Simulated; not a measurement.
# AlN: two normal modes frozen in, part 2 of 3

A grid of calculations on AlN (P6_3/mmc, No. 194; 8 atoms in the cell), to see where the energy is lowest and how it rises around there.

DFT LDA, scalar-relativistic, plane waves, PAW.

## 5. Setting up the map

The energy is mapped over two normal modes frozen in (zone-centre modes of the cell shown, which folds in the wave vector (0, 1/2, 0) of the primitive cell).

- amplitude of mode 4 (170 cm⁻¹), largest displacement: 11 values from −0.187 to 0.187 Å
- amplitude of mode 5 (275 cm⁻¹), largest displacement: 11 values from −0.199 to 0.199 Å

Nothing else is relaxed (the cell and all other modes fixed). Energies count from the relaxed high-symmetry cell. Points are written as (first, second).

Displacement patterns for an amplitude of 1 (Å):

| atom | x1 | y1 | z1 | x2 | y2 | z2 |
| --- | --- | --- | --- | --- | --- | --- |
| Al1 | 1.000 | 0.000 | 0.000 | 0.000 | 0.000 | 1.000 |
| Al2 | -1.000 | 0.000 | 0.000 | 0.000 | 0.000 | -1.000 |
| Al3 | 1.000 | 0.000 | 0.000 | 0.000 | 0.000 | 1.000 |
| Al4 | -1.000 | 0.000 | 0.000 | 0.000 | 0.000 | -1.000 |
| N5 | 0.973 | 0.000 | 0.000 | 0.000 | 0.000 | 0.078 |
| N6 | -0.973 | 0.000 | 0.000 | 0.000 | 0.000 | -0.078 |
| N7 | 0.973 | 0.000 | 0.000 | 0.000 | 0.000 | 0.078 |
| N8 | -0.973 | 0.000 | 0.000 | 0.000 | 0.000 | -0.078 |

Of the runs on the grid, 8 are shown in the steps below; the others differ only in the two coordinates.

## 6. Grid point (−0.112 Å, −0.199 Å)

Input file input.yaml:

```yaml
crystal:
  lattice:
    - [-3.2758593877, 0.0, 0.0]
    - [0.0, 0.0, -4.1006874301]
    - [0.0, -5.6739548979, 0.0]
  atoms:
    - { symbol: Al, position: [0.5342505543, 0.2985284488, 0.1666666667] }
    - { symbol: Al, position: [0.9657494457, 0.2014715512, 0.6666666667] }
    - { symbol: Al, position: [1.0342505543, 0.7985284488, 0.3333333333] }
    - { symbol: Al, position: [0.4657494457, 0.7014715512, 0.8333333333] }
    - { symbol: "N", position: [0.5333279876, 0.7537918346, 0.1666666667] }
    - { symbol: "N", position: [0.9666720124, 0.7462081654, 0.6666666667] }
    - { symbol: "N", position: [1.0333279876, 0.2537918346, 0.3333333333] }
    - { symbol: "N", position: [0.4666720124, 0.2462081654, 0.8333333333] }
basis:
  ecutwfc: 520.0
kpoints:
  mp_grid: { grid: [8, 6, 4] }
hamiltonian:
  xc: lda
  pseudopotentials: { kind: paw, paw: { folder: soft_1 } }
scf:
  occupations: { method: gaussian, width: 0.05 }
output:
  forces: true
  stress: true
  eigenvalues: true
  write_density: true
  write_potential: true
  elf: true
  volumetric_format: npy
```

Started as:

```bash
> dft run input.yaml --threads 2 --pin off --max-ram 4096MiB --backend cpu --events-out ev --progress --plain --runs-dir out
```

The log of the run:

```text
Warning: <dir> the record states the generating functional pbe (its physics header spells it `PBE`), which answers neither for hamiltonian.xc's functional nor for the lda family's — results may be inconsistent (PPs are generated against a specific XC)
Warning: <dir> the record states the generating functional pbe (its physics header spells it `PBE`), which answers neither for hamiltonian.xc's functional nor for the lda family's — results may be inconsistent (PPs are generated against a specific XC)
Warning: RAYON_NUM_THREADS=2 ignored (pool sized by the plan → 2); use --threads N
Engine: dft, aarch64-unknown-linux-gnu
Pseudopotentials: kind: paw
Pseudopotential: Al, paw, valence charge 3, recommended cutoff 420 eV (normal), <dir>
Pseudopotential: N, paw, valence charge 5, recommended cutoff 420 eV (normal), <dir>
Functional definition: SPW92
  exchange = slater_x
  correlation = pw_c
Crystal: 8 atoms, lattice volume = 76.220 Å³
Basis set: ecut = 520 eV, 2055 PW (Γ)
Bands: 24, of which v1, the nominal top of the filled ones, is band 16 counted from 1 (15 counted from 0)
Symmetry: 4 space group operations
Space group: P21/c (ITA 14), of the structure as read, at distance tolerance 4.2e-5 Å
k-points: 78 of 192
Non-local potential: Al, projectors of the file, l = 0: 2, l = 1: 2, l = 2: 1
Non-local potential: N, projectors of the file, l = 0: 2, l = 1: 2, l = 2: 1
PAW form: soft (Blöchl's): semilocal exchange-correlation on the pseudo side does not see the compensation charge
PAW frozen core: Al, regenerated for the run's functional, and the local potential with it (the file was generated under x = pbe(κ = 0.804, μ = 0.2195149727645171), c = pbe(β = 0.06672455060314922))
PAW frozen core: N, regenerated for the run's functional, and the local potential with it (the file was generated under x = pbe(κ = 0.804, μ = 0.2195149727645171), c = pbe(β = 0.06672455060314922))
PAW one-centre angular grid: Al, 110 points (default); XC on 64 Gauss nodes
PAW one-centre angular grid: N, 110 points (default); XC on 64 Gauss nodes
Initial density: superposition of atomic densities (chi_scale 0.1, normalization cell, long waves kept (reshape's long-wave potential 0.00 eV rms))
Initial wavefunctions: pseudopotential atomic-orbital guess
Functional: x = slater, c = lda
SCF iter   1: F=—  HF=-3564.089654 eV  |F-HF|=—  |Δ(HF+E_count)|=         —  Δρ=1.40e-1  dr2=1.79e1  ethr=3.10e-3  ⟨swp⟩=7.0  Hψ=10076  notcnv=0
preconditioner: auto → none  [insulator: Δε(μ)=5.316 eV  Ē_g=14.858 eV  σ=0.050 eV  W_gap=1.00  n_scr=16 (ndim 8)  ℏωp=24.1 eV  f_vac=0.000  D(μ)=0.00/eV (n_scr^D=0)  ε∞_Penn≈3.6]
SCF iter   2: F=—  HF=-3558.237689 eV  |F-HF|=—  |Δ(HF+E_count)|=    5.85e0  Δρ=3.50e-2  dr2=6.53e-1  ethr=3.10e-3  ⟨swp⟩=3.1  Hψ=4432  notcnv=0  defer=288
SCF iter   3: F=—  HF=-3557.976420 eV  |F-HF|=—  |Δ(HF+E_count)|=   2.61e-1  Δρ=1.31e-2  dr2=7.47e-2  ethr=2.04e-3  ⟨swp⟩=1.1  Hψ=2059  notcnv=0  defer=288
SCF iter   4: F=—  HF=-3557.944875 eV  |F-HF|=—  |Δ(HF+E_count)|=   3.15e-2  Δρ=5.67e-4  dr2=1.58e-4  ethr=2.33e-4  ⟨swp⟩=2.5  Hψ=2326  notcnv=0  defer=288
SCF iter   5: F=—  HF=-3557.944852 eV  |F-HF|=—  |Δ(HF+E_count)|=   2.23e-5  Δρ=7.34e-5  dr2=2.27e-6  ethr=4.94e-7  ⟨swp⟩=2.0  Hψ=2786  notcnv=0  defer=288
SCF iter   6: F=—  HF=-3557.944852 eV  |F-HF|=—  |Δ(HF+E_count)|=   7.41e-7  Δρ=1.41e-5  dr2=8.72e-8  ethr=3.13e-10  ⟨swp⟩=15.7  Hψ=15233  notcnv=0
SCF iter   7: F=-3557.944851 eV  HF=-3557.944851 eV  |F-HF|=1.04e-9  |Δ(HF+E_count)|=   2.78e-8  Δρ=1.86e-6  dr2=1.79e-9  ethr=2.72e-10  ⟨swp⟩=5.1  Hψ=9776  notcnv=0
SCF 1 converged in 7 iterations: F = -3557.944851 eV  dr2 = 1.79e-9
SCF converged after 7 iterations
Free energy (F): -3557.944851 eV
Harris-Foulkes:  -3557.944851 eV  (|F-HF|=1.04e-9)
Internal energy: -3557.944851 eV  (E = F + TS)
E sigma→0 (E₀):  -3557.944851 eV
Fermi energy:    10.834634 eV
--- Per-component energies (eV) ---
  E_band       = 84.441686
  E_kinetic    = 636.278605
  E_local      = -805.372028  (includes V_loc(G=0)·N_el)
  E_nonlocal   = 185.556332
  E_hartree    = 300.865335
  E_xc         = -395.590013
  E_vxc        = -431.441514  (∫ρ·V_xc dr)
  E_paw        = -2258.532260  (= ΣΔE_a)
  E_vpaw       = -102.311027  (= ΣTr[D̂ρ^β])
  E_aug_tail   = -0.000142  (compensation charges beyond the density's cutoff)
  E_ewald      = -1221.693722
  E_core_change = 0.543042  (= ΣΔE_core)
  E_smearing   = -0.000000  (= −TS)
  E_closure    = -0.000000  (closes the sum)
  Σ components = -3557.944851   (vs F -3557.944851, Δ=0.00e0)
--- Forces (eV/Å), atoms counted from 1 ---
  atom   1  Al     0.27056222    -0.40591783     1.88080430
  atom   2  Al    -0.27056222    -0.40591783    -1.88080430
  atom   3  Al     0.27056222     0.40591783     1.88080430
  atom   4  Al    -0.27056222     0.40591783    -1.88080430
  atom   5  N      0.19104323     0.21484866    -0.28013998
  atom   6  N     -0.19104323     0.21484866     0.28013998
  atom   7  N      0.19104323    -0.21484866    -0.28013998
  atom   8  N     -0.19104323    -0.21484866     0.28013998
  max |Σ_I F_I| component: 1.67e-16 eV/Å
--- Stress (GPa, compression-positive) ---
       -3.023103       0.000000      -1.385187
        0.000000      -0.394699       0.000000
       -1.385187       0.000000      14.630248
  P = ⅓ Tr σ = 3.7375 GPa (37.375 kbar)
--- Band table (eV; the first three rows and the last of 78) ---
  k-point 0: bands = ["-7.7595", "-5.7809", "-4.5585", "-3.8376", "2.1265", "2.6062", "4.3249", "4.5785", "4.8391", "5.4951", "5.7574", "6.5327", "7.5445", "7.6195", "7.7786", "9.0600", "12.6093", "13.0359", "13.5995", "16.2306", "16.4252", "17.3210", "17.3334", "18.5431"]
  k-point 1: bands = ["-7.5733", "-6.2948", "-4.2151", "-3.8354", "2.3188", "2.9475", "3.7125", "4.6875", "5.1217", "5.1805", "5.5482", "6.6988", "7.2471", "7.6368", "7.7967", "8.7812", "13.2937", "13.3523", "14.2115", "16.3336", "16.6080", "16.8231", "17.6247", "18.1456"]
  k-point 2: bands = ["-7.0449", "-7.0449", "-3.9069", "-3.9069", "2.8800", "2.8800", "3.9288", "3.9288", "5.0838", "5.0838", "5.9210", "5.9210", "7.7473", "7.7473", "8.0324", "8.0324", "13.8421", "13.8421", "15.3789", "15.3789", "17.1098", "17.1098", "17.7101", "17.7101"]
  k-point 77: bands = ["-5.0795", "-5.0795", "-4.8838", "-4.8838", "1.5591", "1.5591", "1.8531", "1.8531", "5.7376", "5.7376", "5.9325", "5.9325", "7.2352", "7.2352", "7.5601", "7.5601", "13.8613", "13.8613", "14.6127", "14.6127", "18.1044", "18.1044", "19.3757", "19.3757"]
```

Run time: 16 s. Hardware: 2 threads of Arm Neoverse N1, shared host; peak memory 0.42 GiB.

Density in a lattice plane of the grid's cell (edges 4.10 and 5.67 Å, at 0.033 of the third edge), which holds Al and N.

Ten even steps from '0' (0.04 e/Å³) to '9' (3.51 e/Å³):
```
000000000000000000
000000000000000000
000000000000000000
000000000001122110
000000000012455421
100000000124799742
100000000124899742
100000000013577531
000000000001233211
001111100000111110
011233210000000000
113688631000000000
125899952100000000
124899842100000000
012466421000000000
001122110000000000
000000000000000000
000000000000000000
000000000000000000
000000000000000000
```
Columns run along the first of these edges and rows up along the second, over one cell in 18 and 20 even steps from the bottom left corner. Atoms in the plane (fractional): Al at (0.80, 0.33), N at (0.25, 0.33).

ELF in the same plane.

Ten even steps from ' ' (0.01) to '@' (0.85):
```
      ........          ......      
    ....::::....    ..::--------::..
......::--::::......--++**####**++--
--......::::::....--++##@@@@@@%%##++
**::      ......--++##@@@@%%%%@@@@%%
##--          ::==##@@@@##++++%%@@@@
%%--          ::++##@@@@##--==##@@@@
**::        ....--++%%@@@@####%%@@%%
==::::==****==::::--++%%@@@@@@@@%%**
--==**%%@@@@%%**--..--++%%@@@@%%**==
==##%%@@@@@@@@%%**--::::==**++==::::
##@@@@%%####%%@@%%**--::          --
%%@@@@**::..**@@@@%%++::    ..    --
%%@@@@##----**@@@@##++::          --
**%%@@@@%%%%@@@@%%++--..          ::
--**%%%%@@@@@@%%++--........      ..
..--++**####**++--..................
  ....::------::..      ........    
        ....                        
                                    
```
Columns run along the first of these edges and rows up along the second, over one cell in 18 and 20 even steps from the bottom left corner. Atoms in the plane (fractional): Al at (0.80, 0.33), N at (0.25, 0.33).

Both are smooth fields of the valence electrons: close to the nuclei they are not physical.

Maxima of ELF outside the ion cores: 0.87 on the N–Al line, 0.7 Å from N; 0.85 in the shell around N, 0.7 Å from N.

On the map this point reads 0.77 eV.

## 7. Grid point (−0.037 Å, −0.199 Å)

Input file input.yaml:

```yaml
crystal:
  lattice:
    - [-3.2758593877, 0.0, 0.0]
    - [0.0, 0.0, -4.1006874301]
    - [0.0, -5.6739548979, 0.0]
  atoms:
    - { symbol: Al, position: [0.5114168514, 0.2985284488, 0.1666666667] }
    - { symbol: Al, position: [0.9885831486, 0.2014715512, 0.6666666667] }
    - { symbol: Al, position: [1.0114168514, 0.7985284488, 0.3333333333] }
    - { symbol: Al, position: [0.4885831486, 0.7014715512, 0.8333333333] }
    - { symbol: "N", position: [0.5111093292, 0.7537918346, 0.1666666667] }
    - { symbol: "N", position: [0.9888906708, 0.7462081654, 0.6666666667] }
    - { symbol: "N", position: [1.0111093292, 0.2537918346, 0.3333333333] }
    - { symbol: "N", position: [0.4888906708, 0.2462081654, 0.8333333333] }
basis:
  ecutwfc: 520.0
kpoints:
  mp_grid: { grid: [8, 6, 4] }
hamiltonian:
  xc: lda
  pseudopotentials: { kind: paw, paw: { folder: soft_1 } }
scf:
  occupations: { method: gaussian, width: 0.05 }
output:
  forces: true
  stress: true
  eigenvalues: true
```

Started as:

```bash
> dft run input.yaml --threads 2 --pin off --max-ram 4096MiB --backend cpu --events-out ev --progress --plain --runs-dir out
```

The log of the run, shortened:

```text
[...]
SCF converged after 7 iterations
Free energy (F): -3558.034779 eV
[...]
E sigma→0 (E₀):  -3558.034779 eV
Fermi energy:    10.867671 eV
[...]
--- Forces (eV/Å), atoms counted from 1 ---
  atom   1  Al     0.08833385    -0.51366819     1.90166524
  atom   2  Al    -0.08833385    -0.51366819    -1.90166524
  atom   3  Al     0.08833385     0.51366819     1.90166524
[...]
  atom   6  N     -0.06162208     0.09929248     0.27644074
  atom   7  N      0.06162208    -0.09929248    -0.27644074
  atom   8  N     -0.06162208    -0.09929248     0.27644074
[...]
--- Stress (GPa, compression-positive) ---
       -2.325968       0.000000      -0.471316
        0.000000       0.037892       0.000000
       -0.471316       0.000000      15.458618
  P = ⅓ Tr σ = 4.3902 GPa (43.902 kbar)
--- Band table (eV; the first three rows and the last of 78) ---
[... band rows left out ...]
[...]
```

Wall time 12 s (2 threads of Arm Neoverse N1, shared host); peak memory 0.41 GiB.

On the map this point reads 0.68 eV.

## 8. The run at (−0.187 Å, −0.199 Å)

Input file input.yaml:

```yaml
crystal:
  lattice:
    - [-3.2758593877, 0.0, 0.0]
    - [0.0, 0.0, -4.1006874301]
    - [0.0, -5.6739548979, 0.0]
  atoms:
    - { symbol: Al, position: [0.5570842572, 0.2985284488, 0.1666666667] }
    - { symbol: Al, position: [0.9429157428, 0.2014715512, 0.6666666667] }
    - { symbol: Al, position: [1.0570842572, 0.7985284488, 0.3333333333] }
    - { symbol: Al, position: [0.4429157428, 0.7014715512, 0.8333333333] }
    - { symbol: "N", position: [0.555546646, 0.7537918346, 0.1666666667] }
    - { symbol: "N", position: [0.944453354, 0.7462081654, 0.6666666667] }
    - { symbol: "N", position: [1.055546646, 0.2537918346, 0.3333333333] }
    - { symbol: "N", position: [0.444453354, 0.2462081654, 0.8333333333] }
basis:
  ecutwfc: 520.0
kpoints:
  mp_grid: { grid: [8, 6, 4] }
hamiltonian:
  xc: lda
  pseudopotentials: { kind: paw, paw: { folder: soft_1 } }
scf:
  occupations: { method: gaussian, width: 0.05 }
output:
  forces: true
  stress: true
  eigenvalues: true
```

Started as:

```bash
> dft run input.yaml --threads 2 --pin off --max-ram 4096MiB --backend cpu --events-out ev --progress --plain --runs-dir out
```

The log of the run, shortened:

```text
Warning: <dir> the record states the generating functional pbe (its physics header spells it `PBE`), which answers neither for hamiltonian.xc's functional nor for the lda family's — results may be inconsistent (PPs are generated against a specific XC)
[...]
Warning: RAYON_NUM_THREADS=2 ignored (pool sized by the plan → 2); use --threads N
[...]
[... 4 set-up lines as earlier in the session ...]
[...]
  atom   3  Al     0.46435647     0.21564204     1.83962931
  atom   4  Al    -0.46435647     0.21564204    -1.83962931
  atom   5  N      0.33438982     0.42136595    -0.28885151
  atom   6  N     -0.33438982     0.42136595     0.28885151
  atom   7  N      0.33438982    -0.42136595    -0.28885151
  atom   8  N     -0.33438982    -0.42136595     0.28885151
[...]
--- Stress (GPa, compression-positive) ---
       -4.505455       0.000000      -2.209737
        0.000000      -0.930545       0.000000
       -2.209736       0.000000      13.007458
  P = ⅓ Tr σ = 2.5238 GPa (25.238 kbar)
--- Band table (eV; the first three rows and the last of 78) ---
[... band rows left out ...]
[...]
```

Run time: 12 s. Hardware: 2 threads of Arm Neoverse N1, shared host; peak memory 0.41 GiB.

That is 0.96 eV from the zero.

[end of part 2 of 3]
